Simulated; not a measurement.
# Ba: a listed cell, distorted in several ways

How do energy, forces, pressure and gap of Ba change under random distortions, further strains and shifts, swapped elements, other functionals? Each case is one self-consistent run.

Program: an electronic-structure code. Level of theory: DFT PBE, scalar-relativistic, plane waves, PAW. These are calculated values, not measurements.

## (1) The structure to begin with

Symmetry: Pm-3m, No. 221, cubic system. Conventional cell: a = 3.918 Å, b = 3.918 Å, c = 3.918 Å, α = 90.00°, β = 90.00°, γ = 90.00°. Around Ba (site symmetry m-3m) lie 6 Ba at 3.92 Å.

Coordinates:

```xyz
1
Lattice="3.9177 0.0000 0.0000 0.0000 3.9177 0.0000 0.0000 0.0000 3.9177" Properties=species:S:1:pos:R:3 pbc="T T T"
Ba    0.0000    0.0000    0.0000
```

The structure comes from the Materials Project (structure only).

## (2) One element swapped: Ba → Ca, first probe

Against the listed cell: Ca takes all sites of Ba, and lengths are scaled by 0.891 as a first guess of the size; strain xx, yy, zz, yz, xz, xy = +0.1, +0.1, +0.1, +0.0, +0.0, +0.0 %.

File input.yaml:

```yaml
crystal:
  lattice:
    - [3.4935236307, 0.0, 0.0]
    - [0.0, 3.4935236307, 0.0]
    - [0.0, 0.0, 3.4935236307]
  atoms:
    - { symbol: Ca, position: [0.0, 0.0, 0.0] }
basis:
  ecutwfc: 420
kpoints:
  mp_grid: { grid: [6, 6, 6] }
hamiltonian:
  xc: pbe
scf:
  occupations: { method: gaussian, width: 0.1 }
output:
  forces: true
  stress: true
  eigenvalues: true
```

Standard output, cut to the lines that bear on the results:

```text
Warning: RAYON_NUM_THREADS=1 ignored (pool sized by the plan → 1); use --threads N
[...]
Pseudopotentials: kind: paw
Pseudopotential: Ca, paw, valence charge 10, recommended cutoff 420 eV (normal), Ca.paw
Functional definition: PBE
[...]
Crystal: 1 atoms, lattice volume = 42.637 Å³
Basis set: ecut = 420 eV, 847 PW (Γ), exchange–correlation on 48×48×48 points (8 copies of the dense FFT grid, shifted against one another)
Bands: 9, of which v1, the nominal top of the filled ones, is band 5 counted from 1 (4 counted from 0)
Symmetry: 48 space group operations
Space group: Pm-3m (ITA 221), of the structure as read, at distance tolerance 3.5e-5 Å
k-points: 20 of 216
[...]
SCF iter   1: F=—  HF=-1816.476337 eV  |F-HF|=—  |Δ(HF+E_count)|=         —  Δρ=1.85e-3  dr2=3.33e-3  ethr=1.77e-3  ⟨swp⟩=5.7  Hψ=1415  notcnv=0
[...]
SCF iter   6: F=-1816.475517 eV  HF=-1816.475517 eV  |F-HF|=2.27e-13  |Δ(HF+E_count)|=  2.00e-11  Δρ=1.08e-7  dr2=1.75e-12  ethr=7.66e-12  ⟨swp⟩=1.3  Hψ=555  notcnv=0
[...]
SCF converged after 6 iterations
Free energy (F): -1816.475517 eV
[...]
E sigma→0 (E₀):  -1816.472189 eV
Entropy (-TS):   -0.006656 eV (-6.656 meV/atom)
Fermi energy:    4.612406 eV
[...]
--- Forces (eV/Å), atoms counted from 1 ---
  atom   1  Ca     0.00000000     0.00000000    -0.00000000
[...]
--- Stress (GPa, compression-positive) ---
        0.480432       0.000000       0.000000
       -0.000000       0.480432       0.000000
       -0.000000      -0.000000       0.480432
  P = ⅓ Tr σ = 0.4804 GPa (4.804 kbar)
--- Band table (eV; the first three rows and the last of 20) ---
  k-point 0: bands = ["-37.4414", "-18.3250", "-18.3250", "-18.3250", "0.9203", "5.5963", "5.5963", "8.8846", "8.8846"]
[...]
```

Run time: 0.42 s. Hardware: 1 thread of an x86-64 CPU, shared host; peak memory 0.31 GiB.

## (3) One element swapped: Ba → Ca

input.yaml: that of step 2 with these lines changed.

```diff
@@ -10,3 +10,3 @@
 kpoints:
-  mp_grid: { grid: [6, 6, 6] }
+  mp_grid: { grid: [12, 12, 12] }
 hamiltonian:
```

Standard output, cut to the lines that bear on the results:

```text
Warning: RAYON_NUM_THREADS=1 ignored (pool sized by the plan → 1); use --threads N
[...]
Pseudopotentials: kind: paw
Pseudopotential: Ca, paw, valence charge 10, recommended cutoff 420 eV (normal), Ca.paw
Functional definition: PBE
[...]
Crystal: 1 atoms, lattice volume = 42.637 Å³
Basis set: ecut = 420 eV, 847 PW (Γ), exchange–correlation on 48×48×48 points (8 copies of the dense FFT grid, shifted against one another)
Bands: 9, of which v1, the nominal top of the filled ones, is band 5 counted from 1 (4 counted from 0)
Symmetry: 48 space group operations
Space group: Pm-3m (ITA 221), of the structure as read, at distance tolerance 3.5e-5 Å
k-points: 84 of 1728
[...]
SCF iter   1: F=—  HF=-1816.469074 eV  |F-HF|=—  |Δ(HF+E_count)|=         —  Δρ=1.94e-3  dr2=2.82e-3  ethr=1.77e-3  ⟨swp⟩=5.8  Hψ=6112  notcnv=0
[...]
SCF iter   6: F=-1816.469123 eV  HF=-1816.469123 eV  |F-HF|=1.61e-9  |Δ(HF+E_count)|=   7.11e-8  Δρ=1.74e-6  dr2=2.22e-9  ethr=1.00e-9  ⟨swp⟩=4.9  Hψ=3562  notcnv=0
[...]
SCF converged after 6 iterations
Free energy (F): -1816.469123 eV
[...]
E sigma→0 (E₀):  -1816.466615 eV
Entropy (-TS):   -0.005015 eV (-5.015 meV/atom)
Fermi energy:    4.806044 eV
[...]
--- Forces (eV/Å), atoms counted from 1 ---
  atom   1  Ca     0.00000000     0.00000000     0.00000000
[...]
--- Stress (GPa, compression-positive) ---
        0.162035       0.000000       0.000000
        0.000000       0.162035       0.000000
        0.000000       0.000000       0.162035
  P = ⅓ Tr σ = 0.1620 GPa (1.620 kbar)
--- Band table (eV; the first three rows and the last of 84) ---
  k-point 0: bands = ["-37.4125", "-18.2984", "-18.2984", "-18.2984", "0.9249", "5.6141", "5.6141", "8.9038", "8.9038"]
[...]
```

Run time: 1 s. Hardware: 1 thread of an x86-64 CPU, shared host; peak memory 0.35 GiB.

## (4) Another functional, on a distorted cell: PBEsol

What differs from the listed cell: strain xx, yy, zz, yz, xz, xy = -0.8, -0.8, -0.8, +0.0, +0.0, +0.0 %.

File input.yaml:

```yaml
crystal:
  lattice:
    - [3.887237698, 0.0, 0.0]
    - [0.0, 3.887237698, 0.0]
    - [0.0, 0.0, 3.887237698]
  atoms:
    - { symbol: Ba, position: [0.0, 0.0, 0.0] }
basis:
  ecutwfc: 420
kpoints:
  mp_grid: { grid: [12, 12, 12] }
hamiltonian:
  xc: pbesol
scf:
  occupations: { method: gaussian, width: 0.1 }
output:
  forces: true
  stress: true
  eigenvalues: true
```

Standard output, cut to the lines that bear on the results:

```text
Warning: RAYON_NUM_THREADS=1 ignored (pool sized by the plan → 1); use --threads N
[...]
Pseudopotentials: kind: paw
Pseudopotential: Ba, paw, valence charge 10, recommended cutoff 420 eV (normal), Ba.paw
Functional definition: PBEsol
[...]
Crystal: 1 atoms, lattice volume = 58.739 Å³
Basis set: ecut = 420 eV, 1189 PW (Γ), exchange–correlation on 54×54×54 points (8 copies of the dense FFT grid, shifted against one another)
Bands: 9, of which v1, the nominal top of the filled ones, is band 5 counted from 1 (4 counted from 0)
Symmetry: 48 space group operations
Space group: Pm-3m (ITA 221), of the structure as read, at distance tolerance 3.9e-5 Å
k-points: 84 of 1728
[...]
SCF iter   1: F=—  HF=-5862.316301 eV  |F-HF|=—  |Δ(HF+E_count)|=         —  Δρ=1.81e-3  dr2=3.88e-3  ethr=1.77e-3  ⟨swp⟩=7.3  Hψ=7244  notcnv=0
[...]
SCF iter   7: F=-5862.315376 eV  HF=-5862.315376 eV  |F-HF|=1.84e-8  |Δ(HF+E_count)|=   4.11e-7  Δρ=5.17e-6  dr2=2.52e-8  ethr=1.00e-9  ⟨swp⟩=4.1  Hψ=3895  notcnv=0
the search or the solves at the SCF's close seem to have found levels that the self-consistency loop had missed (the run counts 1). By its estimate they hold under 1e-12 electrons; where the run keeps them, the occupations were computed again with them
[...]
SCF converged after 7 iterations
Free energy (F): -5862.315376 eV
[...]
E sigma→0 (E₀):  -5862.314258 eV
Entropy (-TS):   -0.002236 eV (-2.236 meV/atom)
Fermi energy:    6.179926 eV
[...]
--- Forces (eV/Å), atoms counted from 1 ---
  atom   1  Ba     0.00000000    -0.00000000    -0.00000000
[...]
--- Stress (GPa, compression-positive) ---
       -0.412831       0.000000       0.000000
        0.000000      -0.412831       0.000000
        0.000000       0.000000      -0.412831
  P = ⅓ Tr σ = -0.4128 GPa (-4.128 kbar)
--- Band table (eV; the first three rows and the last of 84) ---
  k-point 0: bands = ["-22.8839", "-7.6472", "-7.6472", "-7.6472", "3.5802", "6.1715", "6.1715", "11.3202", "11.3202"]
[...]
```

Run time: 2.8 s. Hardware: 1 thread of an x86-64 CPU, shared host; peak memory 0.38 GiB.

## (5) A random distortion, cell strained

What differs from the listed cell: strain xx, yy, zz, yz, xz, xy = +3.3, +1.5, +2.1, -0.6, +0.8, -0.8 %.

File input.yaml:

```yaml
crystal:
  lattice:
    - [4.0472372824, -0.0327521186, 0.0298138305]
    - [-0.0327521186, 3.9750729253, -0.0246816205]
    - [0.0298138305, -0.0246816205, 4.0018701133]
  atoms:
    - { symbol: Ba, position: [0.0, 0.0, 0.0] }
basis:
  ecutwfc: 420
kpoints:
  mp_grid: { grid: [10, 10, 10] }
hamiltonian:
  xc: pbe
scf:
  occupations: { method: gaussian, width: 0.1 }
output:
  forces: true
  stress: true
  eigenvalues: true
  populations: true
```

Standard output, cut to the lines that bear on the results:

```text
Warning: RAYON_NUM_THREADS=1 ignored (pool sized by the plan → 1); use --threads N
[...]
Pseudopotentials: kind: paw
Pseudopotential: Ba, paw, valence charge 10, recommended cutoff 420 eV (normal), Ba.paw
Functional definition: PBE
[...]
Crystal: 1 atoms, lattice volume = 64.372 Å³
Basis set: ecut = 420 eV, 1265 PW (Γ), exchange–correlation on 60×54×54 points (8 copies of the dense FFT grid, shifted against one another)
Bands: 9, of which v1, the nominal top of the filled ones, is band 5 counted from 1 (4 counted from 0)
Symmetry: 2 space group operations
Space group: P-1 (ITA 2), of the structure as read, at distance tolerance 4.0e-5 Å
k-points: 504 of 1000
[...]
SCF iter   1: F=—  HF=-5949.233329 eV  |F-HF|=—  |Δ(HF+E_count)|=         —  Δρ=1.64e-3  dr2=5.24e-3  ethr=1.77e-3  ⟨swp⟩=7.3  Hψ=43935  notcnv=0
[...]
SCF iter   6: F=-5949.232362 eV  HF=-5949.232362 eV  |F-HF|=3.07e-8  |Δ(HF+E_count)|=   4.87e-7  Δρ=7.43e-6  dr2=5.07e-8  ethr=1.00e-9  ⟨swp⟩=4.6  Hψ=31400  notcnv=0
[...]
SCF converged after 6 iterations
Free energy (F): -5949.232362 eV
[...]
E sigma→0 (E₀):  -5949.230010 eV
Entropy (-TS):   -0.004705 eV (-4.705 meV/atom)
Fermi energy:    5.611407 eV
[...]
--- Forces (eV/Å), atoms counted from 1 ---
  atom   1  Ba     0.00000000     0.00000000     0.00000000
[...]
--- Stress (GPa, compression-positive) ---
       -0.555380      -0.084721       0.080129
       -0.084721      -0.078739      -0.058972
        0.080129      -0.058972      -0.270973
  P = ⅓ Tr σ = -0.3017 GPa (-3.017 kbar)
--- Band table (eV; the first three rows and the last of 504) ---
  k-point 0: bands = ["-23.5956", "-8.4910", "-8.4647", "-8.4483", "3.0435", "5.6780", "5.6827", "10.2063", "10.2492"]
[...]
--- Löwdin populations: 1 site ---
  site symbol       q [e]
     0     Ba      9.0889
  spilling = 0.091110 (of n_electrons = 10.000000)
```

Wall time 16 s (1 thread of an x86-64 CPU, shared host); peak memory 0.6 GiB.

Per atom:

```csv
atom,Löwdin electrons
Ba1,9.09
```

The Löwdin counts miss 0.91 of the 10 electrons, which the atomic orbitals do not span, so they are no charges.

(Continued in part 2 of 2.)
